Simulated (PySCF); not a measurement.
# VF4: changing the method, part 2 of 4

PySCF 2.14.0; each run moves one setting of the base script, with the edits that it forces. The steps go on from the part before.

## Step 3: B3pw91 (UKS)

Variant 1 changes functional: none (Hartree–Fock) → b3pw91; SCF type: UHF → UKS; step after the SCF: mp2 → analyze.

input.py

```python
from pyscf import gto, dft

mol = gto.M(
    atom='V 0 0 0; F 1.3686 0.104 1.0412; F -1.3684 -0.1041 1.0414; F 0.1041 1.3686 -1.0412; F -0.1042 -1.3684 -1.0414',
    basis='cc-pvdz',
    charge=0,
    spin=1,
    verbose=4,
)
mf = dft.UKS(mol, xc='b3pw91')
mf.level_shift = 0.3
mf.kernel()
mf.analyze()
print('orbital energies (hartree):', [e[max(0, n-3):n+3].round(4) for e, n in zip(mf.mo_energy, mol.nelec)])
```

On the command line:

```sh
OMP_NUM_THREADS=1 python input.py
```

What it wrote:

```text
[... 23 set-up lines left out, the same as in an earlier log ...]
******** <class 'pyscf.dft.uks.UKS'> ********
method = UKS
[... 13 set-up lines left out, the same as in an earlier log ...]
XC library pyscf.dft.libxc version 7.0.0
    S. Lehtola, C. Steigemann, M. J.T. Oliveira, and M. A.L. Marques.,  SoftwareX 7, 1–5 (2018)
XC functionals = b3pw91
    A. D. Becke.,  J. Chem. Phys. 98, 5648 (1993)
radial grids:
    Treutler-Ahlrichs [JCP 102, 346 (1995); DOI:10.1063/1.469408] (M4) radial grids
[... 1 set-up line left out, the same as in an earlier log ...]
becke partition: Becke, JCP 88, 2547 (1988); DOI:10.1063/1.454033
pruning grids: <function nwchem_prune>
grids dens level: 3
symmetrized grids: False
atomic radii adjust function: <function treutler_atomic_radii_adjust>
small_rho_cutoff = 0
[... 1 set-up line left out, the same as in an earlier log ...]
tot grids = 77952
init E= -1343.22132851303
[... the frontier-level lines of each cycle are left out ...]

cycle= 1 E= -1342.98964096633  delta_E= 0.232  |g|=    1  |ddm|= 3.22
cycle= 2 E= -1339.86665656808  delta_E= 3.12  |g|=  3.7  |ddm|=  4.9
cycle= 3 E= -1342.35217173474  delta_E= -2.49  |g|= 1.91  |ddm|= 4.19
cycle= 4 E= -1343.24750804854  delta_E= -0.895  |g|= 0.734  |ddm|= 0.631
cycle= 5 E= -1343.42962351666  delta_E= -0.182  |g|= 0.14  |ddm|= 0.931
cycle= 6 E= -1343.4391030871  delta_E= -0.00948  |g|= 0.0218  |ddm|= 0.168
cycle= 7 E= -1343.43945268831  delta_E= -0.00035  |g|= 0.0147  |ddm|= 0.138
cycle= 8 E= -1343.43956096666  delta_E= -0.000108  |g|= 0.00491  |ddm|= 0.0395
cycle= 9 E= -1343.43957944736  delta_E= -1.85e-05  |g|= 0.00191  |ddm|= 0.0161
cycle= 10 E= -1343.43958471603  delta_E= -5.27e-06  |g|= 0.000866  |ddm|= 0.00546
cycle= 11 E= -1343.43958597892  delta_E= -1.26e-06  |g|= 0.000385  |ddm|= 0.00216
cycle= 12 E= -1343.43958630178  delta_E= -3.23e-07  |g|= 0.000316  |ddm|= 0.00138
cycle= 13 E= -1343.43958640657  delta_E= -1.05e-07  |g|= 0.00013  |ddm|= 0.000559
cycle= 14 E= -1343.43958643006  delta_E= -2.35e-08  |g|= 6.1e-05  |ddm|= 0.000238
cycle= 15 E= -1343.43958643592  delta_E= -5.86e-09  |g|= 2.77e-05  |ddm|= 0.00012
cycle= 16 E= -1343.43958643758  delta_E= -1.66e-09  |g|= 1.62e-05  |ddm|= 6.92e-05
cycle= 17 E= -1343.43958643835  delta_E= -7.72e-10  |g|= 1.22e-05  |ddm|= 4.83e-05
Extra cycle  E= -1343.43958643966  delta_E= -1.3e-09  |g|= 2.61e-05  |ddm|= 0.000119
converged SCF energy = -1343.43958643966  <S^2> = 0.75419091  2S+1 = 2.0041865
**** SCF Summaries ****
Total Energy =                       -1343.439586439655614
Nuclear Repulsion Energy =             345.903101723915938
One-electron Energy =                -2540.545147210866617
Two-electron Energy =                  851.202459047294951
Two-electron Coulomb Energy =          938.116757996139881
DFT Exchange-Correlation Energy =      -86.914298948844930
**** MO energy ****
                             alpha | beta                alpha | beta
MO #1   energy= -197.035024231702  | -197.034905278367  occ= 1 | 1
MO #2   energy= -24.7306572733952  | -24.7301860787649  occ= 1 | 1
MO #3   energy= -24.7306557905346  | -24.7301846306056  occ= 1 | 1
MO #4   energy= -24.7306457866978  | -24.7301745462812  occ= 1 | 1
MO #5   energy= -24.7306424897693  | -24.7301710861994  occ= 1 | 1
MO #6   energy= -22.4503489482529  | -22.4349094114533  occ= 1 | 1
MO #7   energy= -18.9502695062374  | -18.9415122254522  occ= 1 | 1
MO #8   energy= -18.9502589327438  | -18.9414851825412  occ= 1 | 1
MO #9   energy= -18.9403525141866  | -18.9189810280951  occ= 1 | 1
MO #10  energy= -2.81676038240342  | -2.77402228857234  occ= 1 | 1
MO #11  energy= -1.85085767882281  | -1.82053522363406  occ= 1 | 1
MO #12  energy= -1.85085107561724  | -1.82048060407013  occ= 1 | 1
MO #13  energy= -1.84287998460911  | -1.77025637111573  occ= 1 | 1
MO #14  energy= -1.21189335759232  | -1.21073751513398  occ= 1 | 1
MO #15  energy= -1.20222857331459  | -1.19953116325736  occ= 1 | 1
MO #16  energy= -1.19831911735879  | -1.19670706038151  occ= 1 | 1
MO #17  energy= -1.19831867379077  | -1.19670517556983  occ= 1 | 1
MO #18  energy= -0.529552068603102 | -0.523860152324912 occ= 1 | 1
MO #19  energy= -0.517985512558549 | -0.51139334834102  occ= 1 | 1
MO #20  energy= -0.513745200470209 | -0.511393015482736 occ= 1 | 1
MO #21  energy= -0.513738522865302 | -0.508307704220807 occ= 1 | 1
MO #22  energy= -0.511642835715447 | -0.500301451599486 occ= 1 | 1
MO #23  energy= -0.493554587826109 | -0.484198153517701 occ= 1 | 1
MO #24  energy= -0.472137155149645 | -0.471193036935756 occ= 1 | 1
MO #25  energy= -0.472131698637946 | -0.471191166577347 occ= 1 | 1
MO #26  energy= -0.471006129757961 | -0.465053678187442 occ= 1 | 1
MO #27  energy= -0.450379002402162 | -0.446271899004011 occ= 1 | 1
MO #28  energy= -0.450374005819981 | -0.445852765634256 occ= 1 | 1
MO #29  energy= -0.444614243189828 | -0.445850876846712 occ= 1 | 1
MO #30  energy= -0.312044576437214 | -0.165776055136875 occ= 1 | 0
MO #31  energy= -0.190186827554479 | -0.121913546710906 occ= 0 | 0
MO #32  energy= -0.132201056655603 | -0.117303264630787 occ= 0 | 0
MO #33  energy= -0.132161377092397 | -0.117291168747597 occ= 0 | 0
MO #34  energy= -0.131089725237526 | -0.108291357520364 occ= 0 | 0
MO #35  energy= -0.0090958172730522 | -0.00746033488551934 occ= 0 | 0
MO #36  energy= 0.0373439154654616 | 0.0380709268321402 occ= 0 | 0
MO #37  energy= 0.0426816854709917 | 0.042789333015422  occ= 0 | 0
MO #38  energy= 0.0426837841343291 | 0.0427922641851244 occ= 0 | 0
MO #39  energy= 0.132769417645671  | 0.1364626805819    occ= 0 | 0
MO #40  energy= 0.171252203502166  | 0.172811019363614  occ= 0 | 0
MO #41  energy= 0.173880965176727  | 0.174609796861926  occ= 0 | 0
MO #42  energy= 0.173885921186669  | 0.174615409496013  occ= 0 | 0
MO #43  energy= 0.178653718079775  | 0.178612576560572  occ= 0 | 0
MO #44  energy= 0.180480603247694  | 0.182322734035809  occ= 0 | 0
MO #45  energy= 0.233421145790045  | 0.245317450848878  occ= 0 | 0
MO #46  energy= 0.268697898859144  | 0.271958250324341  occ= 0 | 0
MO #47  energy= 0.268714509080801  | 0.271989965950038  occ= 0 | 0
MO #48  energy= 0.599041798741904  | 0.613603922303636  occ= 0 | 0
MO #49  energy= 0.791512934230893  | 0.820666354468967  occ= 0 | 0
MO #50  energy= 0.80987480138108   | 0.843648967129433  occ= 0 | 0
MO #51  energy= 0.885311342859547  | 0.891661721511353  occ= 0 | 0
MO #52  energy= 0.885327112680204  | 0.891670717779628  occ= 0 | 0
MO #53  energy= 0.907255977899987  | 0.915391658350237  occ= 0 | 0
MO #54  energy= 1.08502961432261   | 1.08856686602182   occ= 0 | 0
MO #55  energy= 1.08503345103144   | 1.08856890297029   occ= 0 | 0
MO #56  energy= 1.09357506694834   | 1.10843585236784   occ= 0 | 0
MO #57  energy= 1.13901079718393   | 1.14059319171562   occ= 0 | 0
MO #58  energy= 1.13901115553762   | 1.14591972947307   occ= 0 | 0
MO #59  energy= 1.14086689229154   | 1.14592463700625   occ= 0 | 0
MO #60  energy= 1.2780330889646    | 1.27904660165736   occ= 0 | 0
MO #61  energy= 1.27803826818921   | 1.27904872458041   occ= 0 | 0
MO #62  energy= 1.28584786869602   | 1.28679940464165   occ= 0 | 0
MO #63  energy= 1.33786469728381   | 1.34228116386839   occ= 0 | 0
MO #64  energy= 1.42083167278147   | 1.42787827634324   occ= 0 | 0
MO #65  energy= 1.48783790403406   | 1.4885858007708    occ= 0 | 0
MO #66  energy= 1.51928511242045   | 1.52590521266726   occ= 0 | 0
MO #67  energy= 1.53162562870993   | 1.53613875054289   occ= 0 | 0
MO #68  energy= 1.53163092378364   | 1.53614608916474   occ= 0 | 0
MO #69  energy= 1.60224847088221   | 1.60683637966181   occ= 0 | 0
MO #70  energy= 1.61995624213995   | 1.64717960968725   occ= 0 | 0
MO #71  energy= 1.61998508174925   | 1.64718241171681   occ= 0 | 0
MO #72  energy= 1.81653332337634   | 1.83748767123816   occ= 0 | 0
MO #73  energy= 1.82670287946918   | 1.83750065639178   occ= 0 | 0
MO #74  energy= 1.82670997927238   | 1.84205652274175   occ= 0 | 0
MO #75  energy= 1.90398666746224   | 1.90850566600747   occ= 0 | 0
MO #76  energy= 2.47387600560071   | 2.47557050097101   occ= 0 | 0
MO #77  energy= 2.53920665530194   | 2.55707268620265   occ= 0 | 0
MO #78  energy= 2.61216578177703   | 2.61725711675064   occ= 0 | 0
MO #79  energy= 2.61219142441997   | 2.61729072605227   occ= 0 | 0
MO #80  energy= 3.5010543768478    | 3.50304150114349   occ= 0 | 0
MO #81  energy= 3.50231843254654   | 3.50464906919006   occ= 0 | 0
MO #82  energy= 3.50232296850462   | 3.50465405741988   occ= 0 | 0
MO #83  energy= 3.50435295148339   | 3.50622418427168   occ= 0 | 0
MO #84  energy= 3.50524848076104   | 3.50729549515019   occ= 0 | 0
MO #85  energy= 3.53135074764878   | 3.53234489026294   occ= 0 | 0
MO #86  energy= 3.53135182216442   | 3.53234795456561   occ= 0 | 0
MO #87  energy= 3.54058734113267   | 3.54365545369916   occ= 0 | 0
MO #88  energy= 3.57083424705255   | 3.57237990075639   occ= 0 | 0
MO #89  energy= 3.60119505708064   | 3.60181515501172   occ= 0 | 0
MO #90  energy= 3.60120663833928   | 3.6018282554756    occ= 0 | 0
MO #91  energy= 3.65520709635471   | 3.65855022616601   occ= 0 | 0
MO #92  energy= 3.70536626587358   | 3.70455459328299   occ= 0 | 0
MO #93  energy= 3.70543718585176   | 3.7046472116186    occ= 0 | 0
MO #94  energy= 3.74415952167664   | 3.74869627469803   occ= 0 | 0
MO #95  energy= 3.74416184918667   | 3.74869985748532   occ= 0 | 0
MO #96  energy= 3.8573182777137    | 3.86072397786094   occ= 0 | 0
MO #97  energy= 3.8573343482478    | 3.86073805271375   occ= 0 | 0
MO #98  energy= 3.97794796078876   | 3.9877729887449    occ= 0 | 0
MO #99  energy= 4.14712627617329   | 4.15027922065164   occ= 0 | 0

To work with the spin densities directly, `use mulliken_meta_spin()` only printing them here.

 ** Mulliken spin pop alpha/beta on meta-lowdin orthogonal AOs **
 ** Mulliken Spin Density (per AO)  **
spin_pop of  0 V 1s        0.00000
spin_pop of  0 V 2s       -0.00000
spin_pop of  0 V 3s        0.00014
spin_pop of  0 V 4s        0.00508
spin_pop of  0 V 5s        0.00100
spin_pop of  0 V 6s        0.00034
spin_pop of  0 V 2px      -0.00000
spin_pop of  0 V 2py      -0.00000
spin_pop of  0 V 2pz      -0.00000
spin_pop of  0 V 3px       0.00004
spin_pop of  0 V 3py       0.00004
spin_pop of  0 V 3pz      -0.00005
spin_pop of  0 V 4px       0.00006
spin_pop of  0 V 4py       0.00006
spin_pop of  0 V 4pz       0.00017
spin_pop of  0 V 5px       0.00006
spin_pop of  0 V 5py       0.00006
spin_pop of  0 V 5pz       0.00005
spin_pop of  0 V 6px       0.00002
spin_pop of  0 V 6py       0.00002
spin_pop of  0 V 6pz       0.00001
spin_pop of  0 V 3dxy      0.62466
spin_pop of  0 V 3dyz      0.02110
spin_pop of  0 V 3dz^2     0.22946
spin_pop of  0 V 3dxz      0.02110
spin_pop of  0 V 3dx2-y2    0.01799
spin_pop of  0 V 4dxy      0.01820
spin_pop of  0 V 4dyz      0.00042
spin_pop of  0 V 4dz^2     0.00590
spin_pop of  0 V 4dxz      0.00042
spin_pop of  0 V 4dx2-y2    0.00027
spin_pop of  0 V 5dxy      0.00116
spin_pop of  0 V 5dyz     -0.00001
spin_pop of  0 V 5dz^2     0.00038
spin_pop of  0 V 5dxz     -0.00001
spin_pop of  0 V 5dx2-y2    0.00002
spin_pop of  0 V 4f-3     -0.00002
spin_pop of  0 V 4f-2     -0.00000
spin_pop of  0 V 4f-1      0.00001
spin_pop of  0 V 4f+0      0.00002
spin_pop of  0 V 4f+1      0.00001
spin_pop of  0 V 4f+2      0.00001
spin_pop of  0 V 4f+3     -0.00002
spin_pop of  1 F 1s       -0.00000
spin_pop of  1 F 2s        0.00048
spin_pop of  1 F 3s        0.00008
spin_pop of  1 F 2px      -0.00521
spin_pop of  1 F 2py       0.02345
spin_pop of  1 F 2pz      -0.00677
spin_pop of  1 F 3px       0.00024
spin_pop of  1 F 3py       0.00063
spin_pop of  1 F 3pz       0.00009
spin_pop of  1 F 3dxy     -0.00001
spin_pop of  1 F 3dyz     -0.00001
spin_pop of  1 F 3dz^2    -0.00000
spin_pop of  1 F 3dxz     -0.00000
spin_pop of  1 F 3dx2-y2   -0.00001
spin_pop of  2 F 1s       -0.00000
spin_pop of  2 F 2s        0.00048
spin_pop of  2 F 3s        0.00008
spin_pop of  2 F 2px      -0.00520
spin_pop of  2 F 2py       0.02345
spin_pop of  2 F 2pz      -0.00677
spin_pop of  2 F 3px       0.00024
spin_pop of  2 F 3py       0.00063
spin_pop of  2 F 3pz       0.00009
spin_pop of  2 F 3dxy     -0.00001
spin_pop of  2 F 3dyz     -0.00001
spin_pop of  2 F 3dz^2    -0.00000
spin_pop of  2 F 3dxz     -0.00000
spin_pop of  2 F 3dx2-y2   -0.00001
spin_pop of  3 F 1s       -0.00000
spin_pop of  3 F 2s        0.00048
spin_pop of  3 F 3s        0.00008
spin_pop of  3 F 2px       0.02345
spin_pop of  3 F 2py      -0.00521
spin_pop of  3 F 2pz      -0.00677
spin_pop of  3 F 3px       0.00063
spin_pop of  3 F 3py       0.00024
spin_pop of  3 F 3pz       0.00009
spin_pop of  3 F 3dxy     -0.00001
spin_pop of  3 F 3dyz     -0.00000
spin_pop of  3 F 3dz^2    -0.00000
spin_pop of  3 F 3dxz     -0.00001
spin_pop of  3 F 3dx2-y2   -0.00001
spin_pop of  4 F 1s       -0.00000
spin_pop of  4 F 2s        0.00048
spin_pop of  4 F 3s        0.00008
spin_pop of  4 F 2px       0.02345
spin_pop of  4 F 2py      -0.00520
spin_pop of  4 F 2pz      -0.00677
spin_pop of  4 F 3px       0.00063
spin_pop of  4 F 3py       0.00024
spin_pop of  4 F 3pz       0.00009
spin_pop of  4 F 3dxy     -0.00001
spin_pop of  4 F 3dyz     -0.00000
spin_pop of  4 F 3dz^2    -0.00000
spin_pop of  4 F 3dxz     -0.00001
spin_pop of  4 F 3dx2-y2   -0.00001
 ** Mulliken Spin Density (per atom)  **
spin density of  0 V =      0.94814
spin density of  1 F =      0.01296
spin density of  2 F =      0.01297
spin density of  3 F =      0.01296
spin density of  4 F =      0.01297
 ** Mulliken pop alpha/beta on meta-lowdin orthogonal AOs **
 ** Mulliken pop       alpha | beta **
pop of  0 V 1s        1.00000 | 1.00000
pop of  0 V 2s        0.99997 | 0.99997
pop of  0 V 3s        0.99989 | 0.99976
pop of  0 V 4s        0.11732 | 0.11224
pop of  0 V 5s        0.00680 | 0.00580
pop of  0 V 6s        0.00178 | 0.00144
pop of  0 V 2px       1.00000 | 1.00000
pop of  0 V 2py       1.00000 | 1.00000
pop of  0 V 2pz       1.00000 | 1.00000
pop of  0 V 3px       0.99946 | 0.99942
pop of  0 V 3py       0.99946 | 0.99942
pop of  0 V 3pz       0.99940 | 0.99945
pop of  0 V 4px       0.01088 | 0.01082
pop of  0 V 4py       0.01088 | 0.01082
pop of  0 V 4pz       0.00976 | 0.00959
pop of  0 V 5px       0.00108 | 0.00101
pop of  0 V 5py       0.00108 | 0.00101
pop of  0 V 5pz       0.00125 | 0.00121
pop of  0 V 6px       0.00029 | 0.00027
pop of  0 V 6py       0.00029 | 0.00027
pop of  0 V 6pz       0.00029 | 0.00029
pop of  0 V 3dxy      0.79000 | 0.16534
pop of  0 V 3dyz      0.26482 | 0.24372
pop of  0 V 3dz^2     0.42268 | 0.19322
pop of  0 V 3dxz      0.26482 | 0.24372
pop of  0 V 3dx2-y2    0.24396 | 0.22597
pop of  0 V 4dxy      0.01923 | 0.00103
pop of  0 V 4dyz      0.00510 | 0.00468
pop of  0 V 4dz^2     0.00659 | 0.00069
pop of  0 V 4dxz      0.00510 | 0.00468
pop of  0 V 4dx2-y2    0.00460 | 0.00433
pop of  0 V 5dxy      0.00129 | 0.00013
pop of  0 V 5dyz      0.00095 | 0.00095
pop of  0 V 5dz^2     0.00045 | 0.00007
pop of  0 V 5dxz      0.00095 | 0.00095
pop of  0 V 5dx2-y2    0.00083 | 0.00081
pop of  0 V 4f-3      0.00065 | 0.00066
pop of  0 V 4f-2      0.00086 | 0.00086
pop of  0 V 4f-1      0.00085 | 0.00084
pop of  0 V 4f+0      0.00070 | 0.00068
pop of  0 V 4f+1      0.00085 | 0.00084
pop of  0 V 4f+2      0.00029 | 0.00028
pop of  0 V 4f+3      0.00065 | 0.00066
pop of  1 F 1s        0.99999 | 0.99999
pop of  1 F 2s        0.96098 | 0.96051
pop of  1 F 3s        0.00115 | 0.00107
pop of  1 F 2px       0.88692 | 0.89213
pop of  1 F 2py       0.95136 | 0.92791
pop of  1 F 2pz       0.89752 | 0.90429
pop of  1 F 3px       0.00075 | 0.00051
pop of  1 F 3py       0.00095 | 0.00033
pop of  1 F 3pz       0.00051 | 0.00042
pop of  1 F 3dxy      0.00015 | 0.00015
pop of  1 F 3dyz      0.00008 | 0.00009
pop of  1 F 3dz^2     0.00016 | 0.00017
pop of  1 F 3dxz      0.00029 | 0.00029
pop of  1 F 3dx2-y2    0.00017 | 0.00018
pop of  2 F 1s        0.99999 | 0.99999
pop of  2 F 2s        0.96098 | 0.96051
pop of  2 F 3s        0.00115 | 0.00107
pop of  2 F 2px       0.88693 | 0.89213
pop of  2 F 2py       0.95136 | 0.92791
pop of  2 F 2pz       0.89750 | 0.90428
pop of  2 F 3px       0.00075 | 0.00051
pop of  2 F 3py       0.00095 | 0.00033
pop of  2 F 3pz       0.00051 | 0.00042
pop of  2 F 3dxy      0.00015 | 0.00015
pop of  2 F 3dyz      0.00008 | 0.00009
pop of  2 F 3dz^2     0.00016 | 0.00017
pop of  2 F 3dxz      0.00029 | 0.00029
pop of  2 F 3dx2-y2    0.00017 | 0.00018
pop of  3 F 1s        0.99999 | 0.99999
pop of  3 F 2s        0.96098 | 0.96051
pop of  3 F 3s        0.00115 | 0.00107
pop of  3 F 2px       0.95136 | 0.92791
pop of  3 F 2py       0.88692 | 0.89213
pop of  3 F 2pz       0.89752 | 0.90429
pop of  3 F 3px       0.00095 | 0.00033
pop of  3 F 3py       0.00075 | 0.00051
pop of  3 F 3pz       0.00051 | 0.00042
pop of  3 F 3dxy      0.00015 | 0.00015
pop of  3 F 3dyz      0.00029 | 0.00029
pop of  3 F 3dz^2     0.00016 | 0.00017
pop of  3 F 3dxz      0.00008 | 0.00009
pop of  3 F 3dx2-y2    0.00017 | 0.00018
pop of  4 F 1s        0.99999 | 0.99999
pop of  4 F 2s        0.96098 | 0.96051
pop of  4 F 3s        0.00115 | 0.00107
pop of  4 F 2px       0.95136 | 0.92791
pop of  4 F 2py       0.88693 | 0.89213
pop of  4 F 2pz       0.89751 | 0.90428
pop of  4 F 3px       0.00095 | 0.00033
pop of  4 F 3py       0.00075 | 0.00051
pop of  4 F 3pz       0.00051 | 0.00042
pop of  4 F 3dxy      0.00015 | 0.00015
pop of  4 F 3dyz      0.00029 | 0.00029
pop of  4 F 3dz^2     0.00016 | 0.00017
pop of  4 F 3dxz      0.00008 | 0.00009
pop of  4 F 3dx2-y2    0.00017 | 0.00018
In total            30.00000 | 29.00000
 ** Mulliken atomic charges   ( Nelec_alpha | Nelec_beta ) **
charge of  0V =      1.55601  (    11.19606     10.24792 )
charge of  1F =     -0.38901  (     4.70099      4.68802 )
charge of  2F =     -0.38899  (     4.70098      4.68801 )
charge of  3F =     -0.38901  (     4.70099      4.68802 )
charge of  4F =     -0.38900  (     4.70098      4.68802 )
Dipole moment(X, Y, Z, Debye): -0.00027, -0.00027,  0.00003
orbital energies (hartree): [array([-0.4504, -0.4446, -0.312 , -0.1902, -0.1322, -0.1322]), array([-0.4463, -0.4459, -0.4459, -0.1658, -0.1219, -0.1173])]
```

Run time: 39 s. Hardware: 1 thread of Arm Neoverse N1, shared host.

Outcome: E(SCF) = -1343.439586 Eh, ⟨S²⟩ = 0.754, μ = 0.00 D.

(Continued in part 3 of 4.)
